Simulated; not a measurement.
# PtPb3: one candidate structure, part 2 of 3

Where does PtPb3 go from the start given, structure listed in a database for this formula (P6_3/mmc, No. 194)?

DFT r2SCAN, scalar-relativistic, plane waves, PAW. The steps go on from the part before.

**3. Full relaxation**

Contents of input.yaml:

```yaml
crystal:
  lattice:
    - [8.5225478344, 0.0, 0.0]
    - [-4.2612739172, 7.3807429296, 0.0]
    - [0.0, 0.0, 3.886004]
  atoms:
    - { symbol: Pt, position: [0.33333333, 0.66666667, 0.75] }
    - { symbol: Pt, position: [0.66666667, 0.33333333, 0.25] }
    - { symbol: Pb, position: [0.1918275, 0.383655, 0.25] }
    - { symbol: Pb, position: [0.616345, 0.8081725, 0.25] }
    - { symbol: Pb, position: [0.1918275, 0.8081725, 0.25] }
    - { symbol: Pb, position: [0.8081725, 0.616345, 0.75] }
    - { symbol: Pb, position: [0.383655, 0.1918275, 0.75] }
    - { symbol: Pb, position: [0.8081725, 0.1918275, 0.75] }
basis:
  ecutwfc: 500
kpoints:
  mp_grid: { grid: [6, 6, 10] }
hamiltonian:
  xc: r2scan
scf:
  occupations: { method: gaussian, width: 0.1 }
output:
  forces: true
  stress: true
  eigenvalues: true
relax:
  adjacent_minimum: "off"
  f_tol: 0.01
  max_steps: 80
  cell: { stress_tol: 0.05 }
```

The run is started by

```bash
$ dft run input.yaml --threads 1 --pin off --max-ram 2560MiB --backend cpu --events-out ev --progress --plain --runs-dir out
```

Output:

```text
Warning: RAYON_NUM_THREADS=1 ignored (pool sized by the plan → 1); use --threads N
Engine: dft, aarch64-unknown-linux-gnu
Pseudopotentials: kind: paw
Pseudopotential: Pt, paw, valence charge 18, recommended cutoff 500 eV (meta_gga), Pt.paw
Pseudopotential: Pb, paw, valence charge 14, recommended cutoff 500 eV (meta_gga), Pb.paw
Functional definition: r2SCAN
  parameter k0 = 0.174
  parameter k1 = 0.065
  parameter a1 = 4.9479
  exchange = r2scan_x(k0 = k0, k1 = k1, a1 = a1)
  correlation = r2scan_c
Crystal: 8 atoms, lattice volume = 244.440 Å³
Basis set: ecut = 500 eV, 6159 PW (Γ), exchange–correlation on 256×256×120 points (64 copies of the dense FFT grid, shifted against one another)
Bands: 72, of which v1, the nominal top of the filled ones, is band 60 counted from 1 (59 counted from 0)
Symmetry: 24 space group operations
Space group: P63/mmc (ITA 194), of the structure as read, at distance tolerance 6.3e-5 Å
k-points: 42 of 360
Non-local potential: Pt, projectors of the file, l = 0: 3, l = 1: 2, l = 2: 2, l = 3: 1
Non-local potential: Pb, projectors of the file, l = 0: 2, l = 1: 2, l = 2: 2, l = 3: 2
PAW form: soft (Blöchl's): semilocal exchange-correlation on the pseudo side does not see the compensation charge
PAW frozen core: Pt, regenerated for the run's functional (the file was generated under x = pbe(κ = 0.804, μ = 0.2195149727645171), c = pbe(β = 0.06672455060314922))
PAW frozen core: Pb, regenerated for the run's functional (the file was generated under x = pbe(κ = 0.804, μ = 0.2195149727645171), c = pbe(β = 0.06672455060314922))
PAW one-centre angular grid: Pt, 590 points (default); XC on 160 Gauss nodes
PAW one-centre angular grid: Pb, 590 points (default); XC on 160 Gauss nodes
Initial density: superposition of atomic densities (neutral atoms: chi_scale 0, normalization atom), corrected by the library's trained network
Initial wavefunctions: pseudopotential atomic-orbital guess
Functional: x = r2scan, c = r2scan; τ floored in thin density (d = 2e-4 eV/Å³)
SCF iter   1: F=—  HF=-96599.190554 eV  |F-HF|=—  |Δ(HF+E_count)|=         —  Δρ=8.47e-3  dr2=1.97e-1  dr2_τ=3.49e-2  ethr=1.77e-3  ⟨swp⟩=7.7  Hψ=12750  notcnv=0  defer=22
preconditioner: auto → LDOS  [metal: Δε(μ)=0.041 eV  Ē_g=14.863 eV  σ=0.100 eV  W_gap=0.23  n_scr=68 (ndim 8)  ℏωp=24.2 eV  f_vac=0.044  D(μ)=4.28/eV (n_scr^D=20)  β→1.0]
SCF iter   2: F=—  HF=-96599.218133 eV  |F-HF|=—  |Δ(HF+E_count)|=   2.76e-2  Δρ=8.03e-3  dr2=1.91e-1  dr2_τ=3.04e-2  ethr=1.64e-4  ⟨swp⟩=2.1  Hψ=6228  notcnv=0  defer=201
SCF iter   3: F=—  HF=-96599.179189 eV  |F-HF|=—  |Δ(HF+E_count)|=   3.89e-2  Δρ=9.68e-4  dr2=3.47e-3  dr2_τ=6.15e-4  ethr=1.59e-4  ⟨swp⟩=3.0  Hψ=5649  notcnv=0  defer=201
SCF iter   4: F=—  HF=-96599.179338 eV  |F-HF|=—  |Δ(HF+E_count)|=   1.49e-4  Δρ=2.96e-4  dr2=2.02e-4  dr2_τ=1.47e-5  ethr=2.89e-6  ⟨swp⟩=2.0  Hψ=3560  notcnv=0  defer=201
SCF iter   5: F=—  HF=-96599.179559 eV  |F-HF|=—  |Δ(HF+E_count)|=   2.20e-4  Δρ=6.69e-5  dr2=9.51e-6  dr2_τ=5.52e-7  ethr=1.68e-7  ⟨swp⟩=2.0  Hψ=5016  notcnv=0  defer=201
SCF iter   6: F=—  HF=-96599.179735 eV  |F-HF|=—  |Δ(HF+E_count)|=   1.77e-4  Δρ=1.70e-5  dr2=1.10e-6  dr2_τ=5.57e-8  ethr=7.92e-9  ⟨swp⟩=2.0  Hψ=5031  notcnv=0  defer=201
SCF iter   7: F=—  HF=-96599.179736 eV  |F-HF|=—  |Δ(HF+E_count)|=   4.89e-7  Δρ=7.07e-6  dr2=1.36e-7  dr2_τ=8.31e-9  ethr=9.19e-10  ⟨swp⟩=2.0  Hψ=5016  notcnv=0  defer=201
SCF iter   8: F=-96599.179736 eV  HF=-96599.179736 eV  |F-HF|=8.85e-9  |Δ(HF+E_count)|=   1.12e-7  Δρ=1.81e-6  dr2=1.18e-8  dr2_τ=5.55e-10  ethr=8.33e-11  ⟨swp⟩=11.2  Hψ=14718  notcnv=0
SCF 1 converged in 8 iterations: F = -96599.179736 eV  dr2 = 1.18e-8
relax step   1: F+E_penalty+E_count = -96599.17973574 eV  Δ(F+E_penalty+E_count) = +0.000e0 eV  max|allowed force component| = 2.449e-1 eV/Å  Δτ_max = 0.0000 Å  P = -2.569 GPa  Ω = 244.440 Å³  (8 SCF iters, dr2 threshold 1.00e-7 eV, accepted)
Crystal: 8 atoms, lattice volume = 229.759 Å³
Basis set: ecut = 500 eV, 5845 PW (Γ), exchange–correlation on 256×256×120 points (64 copies of the dense FFT grid, shifted against one another)
Initial density: handed on by an earlier stage of this run
Initial wavefunctions: those handed on with the density
iter 1 solved again at ethr=3.82e-5 eV; its pass at ethr=3.10e-3 eV (dr2=4.58e-2 eV) is discarded
SCF iter   1: F=—  HF=-96598.627557 eV  |F-HF|=—  |Δ(HF+E_count)|=         —  Δρ=3.30e-3  dr2=4.62e-2  dr2_τ=5.37e-1  ethr=3.82e-5  ⟨swp⟩=2.7  Hψ=17532  notcnv=0
preconditioner: auto → LDOS  [metal: Δε(μ)=0.007 eV  Ē_g=15.111 eV  σ=0.100 eV  W_gap=0.04  n_scr=68 (ndim 8)  ℏωp=25.0 eV  f_vac=0.042  D(μ)=4.25/eV (n_scr^D=20)  β→1.0]
SCF iter   2: F=—  HF=-96599.312926 eV  |F-HF|=—  |Δ(HF+E_count)|=   6.85e-1  Δρ=3.01e-3  dr2=2.91e-2  dr2_τ=6.44e-3  ethr=3.82e-5  ⟨swp⟩=2.0  Hψ=6050  notcnv=0
SCF iter   3: F=—  HF=-96599.307703 eV  |F-HF|=—  |Δ(HF+E_count)|=   5.22e-3  Δρ=4.54e-4  dr2=3.59e-4  dr2_τ=8.00e-5  ethr=2.43e-5  ⟨swp⟩=2.0  Hψ=3965  notcnv=0
SCF iter   4: F=—  HF=-96599.308240 eV  |F-HF|=—  |Δ(HF+E_count)|=   5.37e-4  Δρ=1.34e-4  dr2=6.31e-5  dr2_τ=3.44e-6  ethr=2.99e-7  ⟨swp⟩=2.0  Hψ=5404  notcnv=0
SCF iter   5: F=—  HF=-96599.308293 eV  |F-HF|=—  |Δ(HF+E_count)|=   5.30e-5  Δρ=6.82e-5  dr2=1.34e-5  dr2_τ=7.47e-7  ethr=5.26e-8  ⟨swp⟩=2.0  Hψ=5032  notcnv=0
SCF iter   6: F=—  HF=-96599.308294 eV  |F-HF|=—  |Δ(HF+E_count)|=   8.43e-7  Δρ=1.81e-5  dr2=9.15e-7  dr2_τ=5.43e-8  ethr=1.12e-8  ⟨swp⟩=2.0  Hψ=5022  notcnv=0
SCF iter   7: F=-96599.308295 eV  HF=-96599.308295 eV  |F-HF|=1.90e-8  |Δ(HF+E_count)|=   9.34e-7  Δρ=4.92e-6  dr2=5.49e-8  dr2_τ=2.39e-9  ethr=6.67e-10  ⟨swp⟩=9.2  Hψ=13233  notcnv=0
SCF 2 converged in 7 iterations: F = -96599.308295 eV  dr2 = 5.49e-8
relax step   2: F+E_penalty+E_count = -96599.30829475 eV  Δ(F+E_penalty+E_count) = -1.286e-1 eV  max|allowed force component| = 2.975e-1 eV/Å  Δτ_max = 0.0097 Å  P = +1.911 GPa  Ω = 229.759 Å³  energy of the carried Pulay correction = +1.168e-3 eV  (7 SCF iters, dr2 threshold 8.00e-7 eV, accepted)
Crystal: 8 atoms, lattice volume = 233.946 Å³
Basis set: ecut = 500 eV, 5989 PW (Γ), exchange–correlation on 256×256×120 points (64 copies of the dense FFT grid, shifted against one another)
iter 1 solved again at ethr=9.94e-6 eV; its pass at ethr=3.10e-3 eV (dr2=1.19e-2 eV) is discarded
SCF iter   1: F=—  HF=-96599.014046 eV  |F-HF|=—  |Δ(HF+E_count)|=         —  Δρ=2.22e-3  dr2=1.29e-2  dr2_τ=2.93e-1  ethr=9.94e-6  ⟨swp⟩=2.5  Hψ=17426  notcnv=0
preconditioner: auto → LDOS  [metal: Δε(μ)=0.013 eV  Ē_g=15.018 eV  σ=0.100 eV  W_gap=0.07  n_scr=68 (ndim 8)  ℏωp=24.8 eV  f_vac=0.043  D(μ)=4.10/eV (n_scr^D=20)  β→1.0]
SCF iter   2: F=—  HF=-96599.403430 eV  |F-HF|=—  |Δ(HF+E_count)|=   3.89e-1  Δρ=3.27e-3  dr2=3.97e-2  dr2_τ=2.83e-3  ethr=9.94e-6  ⟨swp⟩=3.1  Hψ=6770  notcnv=0  recentre
SCF iter   3: F=—  HF=-96599.394104 eV  |F-HF|=—  |Δ(HF+E_count)|=   9.33e-3  Δρ=1.14e-3  dr2=3.13e-3  dr2_τ=1.19e-4  ethr=9.94e-6  ⟨swp⟩=2.0  Hψ=5484  notcnv=0
SCF iter   4: F=—  HF=-96599.395191 eV  |F-HF|=—  |Δ(HF+E_count)|=   1.09e-3  Δρ=3.43e-4  dr2=3.36e-4  dr2_τ=1.75e-5  ethr=2.61e-6  ⟨swp⟩=2.0  Hψ=3935  notcnv=0
SCF iter   5: F=—  HF=-96599.395514 eV  |F-HF|=—  |Δ(HF+E_count)|=   3.23e-4  Δρ=2.58e-4  dr2=2.34e-4  dr2_τ=1.68e-5  ethr=2.80e-7  ⟨swp⟩=2.1  Hψ=5340  notcnv=0
SCF iter   6: F=—  HF=-96599.395512 eV  |F-HF|=—  |Δ(HF+E_count)|=   1.92e-6  Δρ=1.93e-4  dr2=1.46e-4  dr2_τ=1.01e-6  ethr=1.95e-7  ⟨swp⟩=1.0  Hψ=3004  notcnv=0
SCF iter   7: F=—  HF=-96599.395497 eV  |F-HF|=—  |Δ(HF+E_count)|=   1.46e-5  Δρ=1.16e-4  dr2=5.11e-5  dr2_τ=8.96e-7  ethr=1.21e-7  ⟨swp⟩=1.0  Hψ=3004  notcnv=0
SCF iter   8: F=—  HF=-96599.395493 eV  |F-HF|=—  |Δ(HF+E_count)|=   4.20e-6  Δρ=6.05e-5  dr2=1.48e-5  dr2_τ=2.24e-7  ethr=4.26e-8  ⟨swp⟩=1.5  Hψ=3067  notcnv=0
SCF iter   9: F=—  HF=-96599.395492 eV  |F-HF|=—  |Δ(HF+E_count)|=   8.14e-7  Δρ=3.41e-5  dr2=4.50e-6  dr2_τ=1.10e-7  ethr=1.24e-8  ⟨swp⟩=1.2  Hψ=3127  notcnv=0
SCF iter  10: F=-96599.395492 eV  HF=-96599.395492 eV  |F-HF|=5.78e-8  |Δ(HF+E_count)|=   1.91e-7  Δρ=5.34e-6  dr2=1.12e-7  dr2_τ=4.07e-9  ethr=6.67e-10  ⟨swp⟩=5.0  Hψ=14185  notcnv=0
SCF 3 converged in 10 iterations: F = -96599.395492 eV  dr2 = 1.12e-7
relax step   3: F+E_penalty+E_count = -96599.39549184 eV  Δ(F+E_penalty+E_count) = -8.720e-2 eV  max|allowed force component| = 4.733e-2 eV/Å  Δτ_max = 0.0277 Å  P = +0.441 GPa  Ω = 233.946 Å³  energy of the carried Pulay correction = +8.278e-4 eV  (10 SCF iters, dr2 threshold 8.00e-7 eV, accepted)
[... 12 lines left out ...]
relax step   4: F+E_penalty+E_count = -96599.42021205 eV  Δ(F+E_penalty+E_count) = -2.472e-2 eV  max|allowed force component| = 4.722e-2 eV/Å  Δτ_max = 0.0143 Å  P = -0.031 GPa  Ω = 239.103 Å³  energy of the carried Pulay correction = +4.165e-4 eV  (7 SCF iters, dr2 threshold 8.00e-7 eV, accepted)
[... 12 lines left out ...]
relax step   5: F+E_penalty+E_count = -96599.42132779 eV  Δ(F+E_penalty+E_count) = -1.116e-3 eV  max|allowed force component| = 4.897e-4 eV/Å  Δτ_max = 0.0077 Å  P = -0.015 GPa  Ω = 239.738 Å³  energy of the carried Pulay correction = +3.665e-4 eV  (8 SCF iters, dr2 threshold 1.39e-7 eV, accepted)
Basis set: ecut = 500 eV, 6115 PW (Γ), exchange–correlation on 288×288×108 points (64 copies of the dense FFT grid, shifted against one another)
Initial wavefunctions: pseudopotential atomic-orbital guess (no wavefunctions were taken with the density)
iter 1 solved again at ethr=2.34e-8 eV; its pass at ethr=3.10e-3 eV (dr2=2.80e-5 eV) is discarded
SCF iter   1: F=—  HF=-96599.420977 eV  |F-HF|=—  |Δ(HF+E_count)|=         —  Δρ=1.62e-4  dr2=2.61e-6  dr2_τ=2.17e-5  ethr=2.34e-8  ⟨swp⟩=3.9  Hψ=21990  notcnv=0
preconditioner: auto → LDOS  [metal: Δε(μ)=0.027 eV  Ē_g=14.958 eV  σ=0.100 eV  W_gap=0.15  n_scr=68 (ndim 8)  ℏωp=24.5 eV  f_vac=0.053  D(μ)=3.15/eV (n_scr^D=12)  β→1.0]
SCF iter   2: F=—  HF=-96599.421632 eV  |F-HF|=—  |Δ(HF+E_count)|=   6.55e-4  Δρ=1.32e-5  dr2=1.61e-7  dr2_τ=3.74e-8  ethr=2.18e-9  ⟨swp⟩=2.1  Hψ=5564  notcnv=0
SCF iter   3: F=—  HF=-96599.421632 eV  |F-HF|=—  |Δ(HF+E_count)|=   7.74e-8  Δρ=2.50e-6  dr2=1.21e-8  dr2_τ=2.79e-9  ethr=1.34e-10  ⟨swp⟩=2.0  Hψ=5551  notcnv=0
SCF iter   4: F=—  HF=-96599.421632 eV  |F-HF|=—  |Δ(HF+E_count)|=   2.71e-8  Δρ=1.17e-6  dr2=4.11e-9  dr2_τ=8.98e-10  ethr=1.01e-11  ⟨swp⟩=2.0  Hψ=5552  notcnv=0
SCF iter   5: F=—  HF=-96599.421632 eV  |F-HF|=—  |Δ(HF+E_count)|=  3.78e-10  Δρ=1.96e-7  dr2=8.32e-11  dr2_τ=1.77e-11  ethr=3.42e-12  ⟨swp⟩=2.8  Hψ=5372  notcnv=0
SCF iter   6: F=-96599.421632 eV  HF=-96599.421632 eV  |F-HF|=4.37e-11  |Δ(HF+E_count)|=  7.28e-11  Δρ=7.66e-8  dr2=1.55e-11  dr2_τ=5.02e-13  ethr=1.00e-12  ⟨swp⟩=6.5  Hψ=11417  notcnv=0
SCF 6 converged in 6 iterations: F = -96599.421632 eV  dr2 = 1.55e-11
relax step   6: F+E_penalty+E_count = -96599.42163184 eV  Δ(F+E_penalty+E_count) = -3.041e-4 eV  max|allowed force component| = 4.630e-4 eV/Å  Δτ_max = 0.0000 Å  P = -0.013 GPa  Ω = 239.738 Å³  stress off target by 3.33e-2 GPa  SCF on the basis re-selected at this cell (its energy is not comparable with the rows above)  (6 SCF iters)
basis re-selected at this cell: Δ(F+E_penalty+E_count) = -3.041e-4 eV, ΔP = +0.002 GPa vs the last step (what re-selecting the basis moved, of the pressure what is left beyond the Pulay correction that the steps carried, after the strain that the cell walked since its last selection, with what the two solves' SCF thresholds leave and, on support functions, any second-order correction that the steps lacked; it is no measure of the basis error at this ecutwfc). The dense FFT grid was sized anew with the basis: this SCF ran on 72×72×27 points, the steps before it on 64×64×30, so part of this shift can come from that change (see relax.cell in the input reference). This SCF's stress stands 3.33e-2 GPa from its target on what of the cell is left free (relax.cell.stress_tol is 5.00e-2 GPa) and its largest allowed force component is 4.63e-4 eV/Å (relax.f_tol is 1.00e-2 eV/Å): within both
SCF converged after 6 iterations
Free energy (F): -96599.421632 eV
Harris-Foulkes:  -96599.421632 eV  (|F-HF|=4.37e-11)
Internal energy: -96599.405865 eV  (E = F + TS)
E sigma→0 (E₀):  -96599.413748 eV
Entropy (-TS):   -0.015767 eV (-1.971 meV/atom)
Fermi energy:    10.527420 eV
--- Per-component energies (eV) ---
  E_band       = -1030.035313
  E_kinetic    = 3014.067664
  E_local      = -13280.873049  (includes V_loc(G=0)·N_el)
  E_nonlocal   = 2509.823230
  E_hartree    = 5418.354798
  E_xc         = -1745.995193
  E_vxc        = -1543.355241  (∫ρ·V_xc dr)
  E_paw        = -81573.163888  (= ΣΔE_a)
  E_vpaw       = -2674.717658  (= ΣTr[D̂ρ^β])
  E_aug_tail   = 0.000398  (compensation charges beyond the density's cutoff)
  E_vtau       = 108.309764  (kinetic-family band-sum trace: ∫τ·v_τ [+ j·A + Jᵃ·Aᵃ] dr)
  E_ewald      = -10946.949852
  E_core_change = 5.330026  (= ΣΔE_core)
  E_smearing   = -0.015767  (= −TS)
  E_closure    = 0.000000  (closes the sum)
  Σ components = -96599.421632   (vs F -96599.421632, Δ=0.00e0)
--- Forces (eV/Å), atoms counted from 1 ---
  atom   1  Pt    -0.00000000     0.00000000     0.00000000
  atom   2  Pt     0.00000000     0.00000000    -0.00000000
  atom   3  Pb    -0.00000000     0.00046296     0.00000000
  atom   4  Pb    -0.00040093    -0.00023148     0.00000000
  atom   5  Pb     0.00040093    -0.00023148     0.00000000
  atom   6  Pb     0.00000000    -0.00046296    -0.00000000
  atom   7  Pb     0.00040093     0.00023148    -0.00000000
  atom   8  Pb    -0.00040093     0.00023148    -0.00000000
  max |Σ_I F_I| component: 6.07e-17 eV/Å
--- Stress (GPa, compression-positive) ---
       -0.003197       0.000000      -0.000000
        0.000000      -0.003197       0.000000
       -0.000000       0.000000      -0.033302
  P = ⅓ Tr σ = -0.0132 GPa (-0.132 kbar)
--- Band table (eV; the first three rows and the last of 42) ---
  k-point 0: bands = ["-89.6356", "-89.6356", "-43.3405", "-43.3405", "-43.2749", "-43.2749", "-43.2749", "-43.2749", "-7.1881", "-7.1559", "-7.1559", "-7.1479", "-7.0806", "-7.0806", "-7.0791", "-7.0641", "-7.0641", "-7.0640", "-7.0450", "-7.0450", "-7.0431", "-7.0272", "-7.0272", "-7.0137", "-7.0021", "-7.0021", "-6.9859", "-6.9771", "-6.9771", "-6.9207", "-6.9207", "-6.9173", "-6.9173", "-6.9000", "-6.8623", "-6.8623", "-6.8333", "-6.8218", "-1.0932", "0.6726", "0.6726", "0.9851", "1.8405", "1.8405", "5.1322", "6.7914", "6.8005", "6.8005", "7.4895", "7.5322", "7.5322", "7.5485", "7.5485", "7.6810", "7.6810", "9.1330", "9.5998", "9.5998", "10.0750", "10.9410", "10.9410", "12.1292", "12.1292", "13.0325", "13.9322", "14.8880", "14.8880", "15.5727", "15.5727", "15.5848", "16.8034", "17.2357"]
  k-point 1: bands = ["-89.6356", "-89.6356", "-43.3419", "-43.3419", "-43.2748", "-43.2748", "-43.2747", "-43.2747", "-7.1627", "-7.1407", "-7.1383", "-7.1383", "-7.0862", "-7.0852", "-7.0852", "-7.0653", "-7.0653", "-7.0452", "-7.0451", "-7.0451", "-7.0447", "-7.0304", "-7.0304", "-7.0276", "-6.9903", "-6.9903", "-6.9823", "-6.9770", "-6.9770", "-6.9178", "-6.9178", "-6.9163", "-6.9163", "-6.9146", "-6.8674", "-6.8674", "-6.8321", "-6.8292", "-0.9574", "0.7768", "0.7768", "1.1159", "1.9113", "1.9113", "5.3097", "6.8706", "6.8706", "6.8807", "7.3054", "7.3054", "7.4841", "7.4841", "7.5313", "7.6999", "7.6999", "9.2890", "9.6500", "9.9998", "9.9998", "10.7683", "10.7683", "12.3066", "12.3066", "12.7048", "13.5360", "14.6849", "14.6849", "14.6892", "14.6892", "14.9466", "15.7427", "15.7427"]
  k-point 2: bands = ["-89.6355", "-89.6355", "-43.3456", "-43.3456", "-43.2745", "-43.2745", "-43.2745", "-43.2745", "-7.1211", "-7.1136", "-7.1136", "-7.1089", "-7.1089", "-7.1028", "-7.0968", "-7.0749", "-7.0749", "-7.0551", "-7.0520", "-7.0402", "-7.0402", "-7.0209", "-7.0209", "-7.0051", "-6.9801", "-6.9731", "-6.9731", "-6.9506", "-6.9506", "-6.9443", "-6.9115", "-6.9115", "-6.9094", "-6.9094", "-6.8789", "-6.8789", "-6.8454", "-6.8304", "-0.5534", "1.0820", "1.0820", "1.4854", "2.1090", "2.1090", "5.8311", "6.8789", "6.8789", "7.0300", "7.0300", "7.1021", "7.4293", "7.4293", "7.6196", "7.7349", "7.7349", "8.4886", "9.7497", "10.0783", "10.0783", "10.8997", "10.8997", "11.9333", "12.4278", "12.6734", "12.6734", "13.1638", "13.1638", "13.8437", "13.8437", "14.8453", "15.1059", "15.1059"]
  k-point 41: bands = ["-89.6354", "-89.6354", "-43.3551", "-43.3551", "-43.2737", "-43.2737", "-43.2737", "-43.2737", "-7.1588", "-7.1588", "-7.1545", "-7.1545", "-7.1528", "-7.1528", "-7.1169", "-7.1169", "-7.0755", "-7.0755", "-7.0391", "-7.0391", "-6.9952", "-6.9952", "-6.9836", "-6.9836", "-6.9715", "-6.9715", "-6.9175", "-6.9175", "-6.8908", "-6.8908", "-6.8724", "-6.8724", "-6.8516", "-6.8516", "-6.8194", "-6.8194", "-6.8177", "-6.8177", "2.0460", "2.0460", "2.3150", "2.3150", "2.4506", "2.4506", "5.8150", "5.8150", "6.5725", "6.5725", "6.7896", "6.7896", "7.4495", "7.4495", "7.6060", "7.6060", "8.6853", "8.6853", "8.8509", "8.8509", "9.8628", "9.8628", "10.0801", "10.0801", "11.6195", "11.6195", "11.6571", "11.6571", "13.6535", "13.6535", "13.6659", "13.6659", "13.8994", "13.8994"]
--- Relaxed structure (5 steps of the walk, 5 accepted, 1 SCFs on fresh bases) ---
  F+E_penalty+E_count = -96599.42163184 eV   max|allowed force component| = 4.630e-4 eV/Å   (the final SCF, on the basis selected at the relaxed cell)
  cell:  # Å, volume = 239.7377 Å³
    - [8.821994153569355, -1.7535109741372156e-34, -3.5001856481803287e-34]
    - [-4.410997076784677, 7.6400710490288555, -6.767449765975528e-18]
    - [-1.5959705587842734e-34, -3.563101588999418e-18, 3.5569048437649693]
  atoms:
    - { symbol: Pt, position: [0.3333333333333333, 0.6666666666666666, 0.75] }
    - { symbol: Pt, position: [0.6666666666666666, 0.3333333333333333, 0.24999999999999997] }
    - { symbol: Pb, position: [0.19210002054765393, 0.38420004109530786, 0.24999999999999997] }
    - { symbol: Pb, position: [0.6157999589046922, 0.807899979452346, 0.24999999999999997] }
    - { symbol: Pb, position: [0.1921000205476539, 0.807899979452346, 0.24999999999999997] }
    - { symbol: Pb, position: [0.8078999794523458, 0.6157999589046922, 0.75] }
    - { symbol: Pb, position: [0.3842000410953078, 0.19210002054765393, 0.75] }
    - { symbol: Pb, position: [0.8078999794523459, 0.19210002054765393, 0.75] }
```

Wall time 12 min (1 thread of Arm Neoverse V1, shared host); peak memory 1.4 GiB.

Relaxation path:

| step | E - E(step 1) (eV/cell) | largest force component (eV/Å) | pressure (GPa) | volume (Å³) |
| --- | --- | --- | --- | --- |
| 1 | 0.0000 | 0.2449 | -2.57 | 244.44 |
| 2 | -0.1286 | 0.2975 | 1.91 | 229.76 |
| 3 | -0.2158 | 0.0473 | 0.44 | 233.95 |
| 4 | -0.2405 | 0.0472 | -0.03 | 239.10 |
| 5 | -0.2416 | 0.0005 | -0.01 | 239.74 |
| 6 | -0.2419 | 0.0005 | -0.01 | 239.74 |

Step 1 is the start. Step 6 repeats the geometry before it on a plane-wave basis chosen anew for that cell, so its energy need not be comparable with the rows above.

|  | before | after | change |
| --- | --- | --- | --- |
| a (Å) | 8.523 | 8.822 | +3.5 % |
| b (Å) | 8.523 | 8.822 | +3.5 % |
| c (Å) | 3.886 | 3.557 | -8.5 % |
| volume (Å³/atom) | 30.56 | 29.97 | -1.9 % |
| shortest distance (Å) | 2.853 | 2.796 | -2.0 % |
| space group (0.01 Å) | P6_3/mmc | P6_3/mmc | same |

Forces and stress were held to the start's 24 operations: a distortion of lower symmetry was not tested.

(Continued in part 3 of 3.)
